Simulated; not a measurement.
# CH₇FOSi₂: a spread of methods and bases, part 2 of 2

Gaussian basis; the settings change from run to run. Earlier steps stand in the parts before.

## Step 8: revPBE0/def2-TZVPP

Options: a grid of angular degree 23.

Input file in.yaml:

```yaml
crystal:
  periodic: [false, false, false]
  atoms:
    - {symbol: C, position_ang: [-1.714329, 0.185037, -0.068165]}
    - {symbol: Si, position_ang: [0.054841, 0.411082, 0.448994]}
    - {symbol: O, position_ang: [0.351282, -0.224478, 1.931237]}
    - {symbol: F, position_ang: [0.308166, 1.998252, 0.497933]}
    - {symbol: Si, position_ang: [1.638723, -0.549590, -0.984097]}
    - {symbol: H, position_ang: [-1.890054, 0.628703, -1.051184]}
    - {symbol: H, position_ang: [-2.391478, 0.669297, 0.642027]}
    - {symbol: H, position_ang: [-1.972078, -0.875434, -0.119659]}
    - {symbol: H, position_ang: [-0.240867, -0.009543, 2.654207]}
    - {symbol: H, position_ang: [1.496548, 0.025546, -2.349730]}
    - {symbol: H, position_ang: [1.416948, -2.018597, -1.071641]}
    - {symbol: H, position_ang: [3.019398, -0.295478, -0.495924]}
basis:
  gaussian: {orbitals: def2-TZVPP, final_grid: {core_spheres: 8, valence_spheres: 7, degree: 23}}
hamiltonian: {xc: {name: revPBE0}}
output: {forces: true}
```

Launch:

```
$ dft run in.yaml --threads 4 --pin off --events-out ev --progress --plain --max-ram 10444MiB
```

Log:

```text
Functional definition: revPBE0
  name "revPBE0"
  cite "Zhang & Yang, Phys. Rev. Lett. 80, 890 (1998) doi:10.1103/PhysRevLett.80.890"
  cite "Adamo & Barone, J. Chem. Phys. 110, 6158 (1999) doi:10.1063/1.478522"
  cite "Perdew, Burke & Ernzerhof, Phys. Rev. Lett. 77, 3865 (1996) doi:10.1103/PhysRevLett.77.3865"
  parameter a = 0.25
  parameter kappa = 1.245
  parameter beta = 0.06672455060314922
  exchange = (1 - a)*pbe_x(kappa = kappa, mu = beta*pi^2/3) + a*exact_x
  correlation = pbe_c(beta = beta)
1482 factors; their error is unknown
mean field evaluation 1: about -21662.0912 eV, gradient 7.1e1 eV
mean field evaluation 2: about -21655.7661 eV, gradient 9.2e1 eV
mean field evaluation 4: about -21671.0125 eV, gradient 3.7e0 eV
mean field evaluation 8: about -21671.0405 eV, gradient 8.1e-2 eV
mean field evaluation 16: about -21671.0847 eV, gradient 3.5e-5 eV
mean field -21671.08470535 eV, -796.3976737328 hartree, gradient 3.5e-5 eV, S^2 0.000000; 0 other end points of the search recorded, 0 dependent functions left out
the calculation of the forces begins
reference -21671.08474606 eV, -796.3976752288 hartree; 29, 29 occupied and 246, 246 virtual orbitals, 1482 factors
Total energy: -21671.08474606 eV, -796.3976752288 hartree
Atom 0 at    -1.714329     0.185037    -0.068165 Å, force    -0.125118    -0.020747    -0.043429 eV/Å
Atom 1 at     0.054841     0.411082     0.448994 Å, force     0.002787    -0.028633    -0.039834 eV/Å
Atom 2 at     0.351282    -0.224478     1.931237 Å, force    -0.036369    -0.042704     0.244050 eV/Å
Atom 3 at     0.308166     1.998252     0.497933 Å, force     0.038664     0.176567    -0.000003 eV/Å
Atom 4 at     1.638723    -0.549590    -0.984097 Å, force     0.046804    -0.025933    -0.046321 eV/Å
Atom 5 at    -1.890054     0.628703    -1.051184 Å, force    -0.014661    -0.005129     0.001806 eV/Å
Atom 6 at    -2.391478     0.669297     0.642027 Å, force    -0.005462    -0.005873    -0.005171 eV/Å
Atom 7 at    -1.972078    -0.875434    -0.119659 Å, force    -0.015520     0.005121    -0.004624 eV/Å
Atom 8 at    -0.240867    -0.009543     2.654207 Å, force     0.069243    -0.029419    -0.075050 eV/Å
Atom 9 at     1.496548     0.025546    -2.349730 Å, force     0.006303     0.004237    -0.026838 eV/Å
Atom 10 at     1.416948    -2.018597    -1.071641 Å, force     0.005704    -0.026986    -0.007136 eV/Å
Atom 11 at     3.019398    -0.295478    -0.495924 Å, force     0.027626    -0.000500     0.002550 eV/Å
Dipole moment:    -0.403490    -0.144024     0.096569 e Å
```

Run time: 4.2 s. Hardware: 4 threads of Arm Neoverse V1, shared host; peak memory 0.83 GiB.

Largest force 0.250 eV/Å, dipole 2.11 D.

## Step 9: RPA/x2c-TZVPPall

This run has charge -1, multiplicity 2, atoms shaken by 0.03 Å, a point charge of 0.50 e beside it, high accuracy.

Input file in.yaml:

```yaml
crystal:
  periodic: [false, false, false]
  atoms:
    - {symbol: C, position_ang: [-1.717180, 0.154783, -0.038665]}
    - {symbol: Si, position_ang: [0.060018, 0.425388, 0.442747]}
    - {symbol: O, position_ang: [0.309960, -0.210369, 2.005096]}
    - {symbol: F, position_ang: [0.330692, 1.985528, 0.502845]}
    - {symbol: Si, position_ang: [1.687654, -0.516660, -0.926826]}
    - {symbol: H, position_ang: [-1.930720, 0.672767, -1.019956]}
    - {symbol: H, position_ang: [-2.353904, 0.656666, 0.679413]}
    - {symbol: H, position_ang: [-2.003127, -0.848572, -0.117712]}
    - {symbol: H, position_ang: [-0.260588, -0.018936, 2.659828]}
    - {symbol: H, position_ang: [1.442124, 0.013526, -2.319014]}
    - {symbol: H, position_ang: [1.403755, -2.044439, -1.047827]}
    - {symbol: H, position_ang: [2.993964, -0.320205, -0.451140]}
basis:
  gaussian: {orbitals: x2c-TZVPPall, point_charges: [{charge: 0.50, position_ang: [6.751, -0.879, 0.152]}]}
total_charge: -1
magnetization: {spin_polarized: true, initial_magnetization: 1}
hamiltonian: {xc: {name: HF}}
correlation: {method: rpa}
accuracy: high
```

Launched as before.

Log:

```text
Functional definition: HF
  name "HF"
  cite "Fock, Z. Phys. 61, 126 (1930) doi:10.1007/BF01340294"
  parent pbe
  exchange = exact_x
  correlation = 0
4805 factors; integrals over basis functions are off by at most 3.6e-8 eV
mean field evaluation 1: about -21646.7458 eV, gradient 2.4e1 eV
mean field evaluation 2: about -21646.7576 eV, gradient 2.4e1 eV
mean field evaluation 4: about -21650.1664 eV, gradient 3.3e0 eV
mean field evaluation 8: about -21650.4662 eV, gradient 8.9e-1 eV
mean field evaluation 16: about -21650.7171 eV, gradient 5.6e-2 eV
mean field evaluation 32: about -21650.6947 eV, gradient 1.2e0 eV
mean field evaluation 64: about -21650.7009 eV, gradient 2.2e-1 eV
mean field evaluation 96: about -21650.7058 eV, gradient 3.7e-1 eV
mean field evaluation 128: about -21650.7171 eV, gradient 1.1e-3 eV
mean field evaluation 160: about -21650.7171 eV, gradient 1.4e-7 eV
mean field -21650.71711460 eV, -795.6491785783 hartree, gradient 8.6e-8 eV, S^2 0.761602; 13 other end points of the search recorded, 0 dependent functions left out
13 core orbitals not correlated: weight in the atoms' cores, before any rotation towards them, 1.000 or more for the frozen orbitals, at most 0.000 for the correlated occupied ones
reference -21650.71711460 eV, -795.6491785783 hartree; 17, 16 occupied and 245, 246 virtual orbitals, 4805 factors
Total energy: -21681.63346992 eV, -796.7853336805 hartree
Relativity: scalar
```

Wall time 1.9 min (4 threads of Arm Neoverse V1, shared host); peak memory 3 GiB.

⟨S²⟩ 0.762.

## Step 10: B97M-V/cc-pVDZ

Options: atoms shaken by 0.08 Å, the search for lower states set to full.

Input file in.yaml:

```yaml
crystal:
  periodic: [false, false, false]
  atoms:
    - {symbol: C, position_ang: [-1.777417, 0.093774, -0.115463]}
    - {symbol: Si, position_ang: [0.100815, 0.498493, 0.586385]}
    - {symbol: O, position_ang: [0.327725, -0.119017, 1.974513]}
    - {symbol: F, position_ang: [0.378192, 1.890317, 0.442953]}
    - {symbol: Si, position_ang: [1.601764, -0.501293, -0.847986]}
    - {symbol: H, position_ang: [-1.761500, 0.582376, -0.918616]}
    - {symbol: H, position_ang: [-2.458879, 0.633300, 0.627121]}
    - {symbol: H, position_ang: [-2.012038, -0.777293, -0.203676]}
    - {symbol: H, position_ang: [-0.250464, -0.083306, 2.664025]}
    - {symbol: H, position_ang: [1.529047, -0.122186, -2.371767]}
    - {symbol: H, position_ang: [1.467711, -2.037084, -0.957225]}
    - {symbol: H, position_ang: [3.055068, -0.345995, -0.434518]}
basis:
  gaussian: {orbitals: cc-pVDZ}
hamiltonian: {xc: {name: B97M-V}}
scf: {lower_state_search: full}
output: {forces: true}
```

Same command.

Log:

```text
Functional definition: B97M-V
  name "B97M-V"
  cite "Mardirossian & Head-Gordon, J. Chem. Phys. 142, 074111 (2015) doi:10.1063/1.4907719"
  cite "Becke, J. Chem. Phys. 107, 8554 (1997) doi:10.1063/1.475007"
  cite "Vydrov & Van Voorhis, J. Chem. Phys. 133, 244103 (2010) doi:10.1063/1.3521275"
  # Of w^i u^j: cxij and so on, Table III.
  parameter cx00 = 1.000
  parameter cx01 = 1.308
  parameter cx02 = 1.901
  parameter cx10 = 0.416
  parameter cx11 = 3.070
  parameter css00 = 1.000
  parameter css02 = -1.855
  parameter css10 = -5.668
  parameter css32 = -20.497
  parameter css42 = -20.364
  parameter cos00 = 1.000
  parameter cos01 = 1.573
  parameter cos03 = -6.298
  parameter cos10 = 2.535
  parameter cos32 = -6.427
  parameter b = 6.0
  parameter c = 0.01
  gx(w, u) = cx00 + cx01*u + cx02*u^2 + (cx10 + cx11*u)*w
  gss(w, u) = css00 + css02*u^2 + css10*w + (css32*w^3 + css42*w^4)*u^2
  gos(w, u) = cos00 + cos01*u + cos03*u^3 + cos10*w + cos32*w^3*u^2
  exchange = spin_sum(e_x_unif_s*gx(b97_w, b97_u_x))
  correlation = spin_sum(e_c_pw_mod_same_spin*gss(b97_w, b97_u_same))
      + integral(e_c_pw_mod_opposite_spin*gos(b97_w_opposite, b97_u_opposite)) + vv10(b, c)
1333 factors; their error is unknown
mean field evaluation 1: about -21653.3421 eV, gradient 7.3e1 eV
mean field evaluation 2: about -21643.9861 eV, gradient 9.6e1 eV
mean field evaluation 4: about -21664.0618 eV, gradient 5.4e0 eV
mean field evaluation 8: about -21664.1253 eV, gradient 4.9e-2 eV
mean field evaluation 16: about -21664.0855 eV, gradient 5.7e-5 eV
mean field -21664.08546420 eV, -796.1404563647 hartree, gradient 9.1e-6 eV, S^2 0.000000; 0 other end points of the search recorded, 0 dependent functions left out
the calculation of the forces begins
reference -21664.08552294 eV, -796.1404585235 hartree; 29, 29 occupied and 84, 84 virtual orbitals, 1333 factors
Total energy: -21664.08552294 eV, -796.1404585235 hartree
Atom 0 at    -1.777417     0.093774    -0.115463 Å, force     4.235006     8.505325     9.973157 eV/Å
Atom 1 at     0.100815     0.498493     0.586385 Å, force    -5.066352   -11.258918    -4.822029 eV/Å
Atom 2 at     0.327725    -0.119017     1.974513 Å, force     3.289379    -1.897877     2.115330 eV/Å
Atom 3 at     0.378192     1.890317     0.442953 Å, force     1.997555    12.381081    -0.781389 eV/Å
Atom 4 at     1.601764    -0.501293    -0.847986 Å, force     0.910379    -1.246716    -1.373286 eV/Å
Atom 5 at    -1.761500     0.582376    -0.918616 Å, force    -0.333862     4.291242    -7.360088 eV/Å
Atom 6 at    -2.458879     0.633300     0.627121 Å, force     0.564752    -0.696346    -0.978119 eV/Å
Atom 7 at    -2.012038    -0.777293    -0.203676 Å, force    -2.709110   -11.032534    -0.959962 eV/Å
Atom 8 at    -0.250464    -0.083306     2.664025 Å, force    -2.420479     0.097547     2.954719 eV/Å
Atom 9 at     1.529047    -0.122186    -2.371767 Å, force    -0.081195     0.109747     1.014854 eV/Å
Atom 10 at     1.467711    -2.037084    -0.957225 Å, force    -0.165578     0.563830     0.253035 eV/Å
Atom 11 at     3.055068    -0.345995    -0.434518 Å, force    -0.220494     0.183617    -0.036223 eV/Å
Dipole moment:    -0.454350     0.113822     0.448897 e Å
```

Run time: 6.5 s. Hardware: 4 threads of Arm Neoverse V1, shared host.

Largest force 13.775 eV/Å, dipole 3.12 D.

## Step 11: All runs side by side

```csv
level,charge,multiplicity,geometry,functions,energy (eV),time
MP2/aug-cc-pVTZ,0,1,relaxed,399,-21679.438,49 s
wB97X-V/def2-TZVPD,0,1,relaxed,266,-21672.551,16 s
SPW92/cc-pVTZ,0,1,relaxed,256,-21570.398,2.6 s
B3LYP5/def2-SVPD,0,3,relaxed,170,-21653.464,23 s
wB97/ANO-RCC-VTZP,0,3,scaled,256,-21704.768,40 s
revPBE/def2-TZVPP,0,1,relaxed,275,-21672.211,1.4 s
revPBE0/def2-TZVPP,0,1,relaxed,275,-21671.085,4.2 s
RPA/x2c-TZVPPall,-1,2,"shaken, point charge",275,-21681.633,1.9 min
B97M-V/cc-pVDZ,0,1,shaken,113,-21664.086,6.5 s
```

## Step 12: Outcome

This closing draws on all 2 parts.

| quantity | value |
| --- | --- |
| runs | 9 |
| quickest | revPBE/def2-TZVPP, 1.4 s |
| slowest | RPA/x2c-TZVPPall, 1.9 min |
| spread of total energies, same state and geometry | 109.0 eV |
| dipole, same state and geometry | 2.03 to 2.12 D |

**Reading.** RPA/x2c-TZVPPall took 80 times as long as revPBE/def2-TZVPP. The jobs differ in tasks and options as well as level. Some of these runs are scalar-relativistic and others not, which shifts the totals of all-electron atoms past neon by eV; core potentials, where a basis has them, take the core out of the total altogether. At the PBE0-D4/def2-TZVP geometry and in the same state, runs without warnings or point charges leave forces up to 0.61 eV/Å (SPW92/cc-pVTZ), against 13.8 eV/Å where the atoms were moved. At that geometry and state the dipole changes by 4 % between the lowest and highest value.
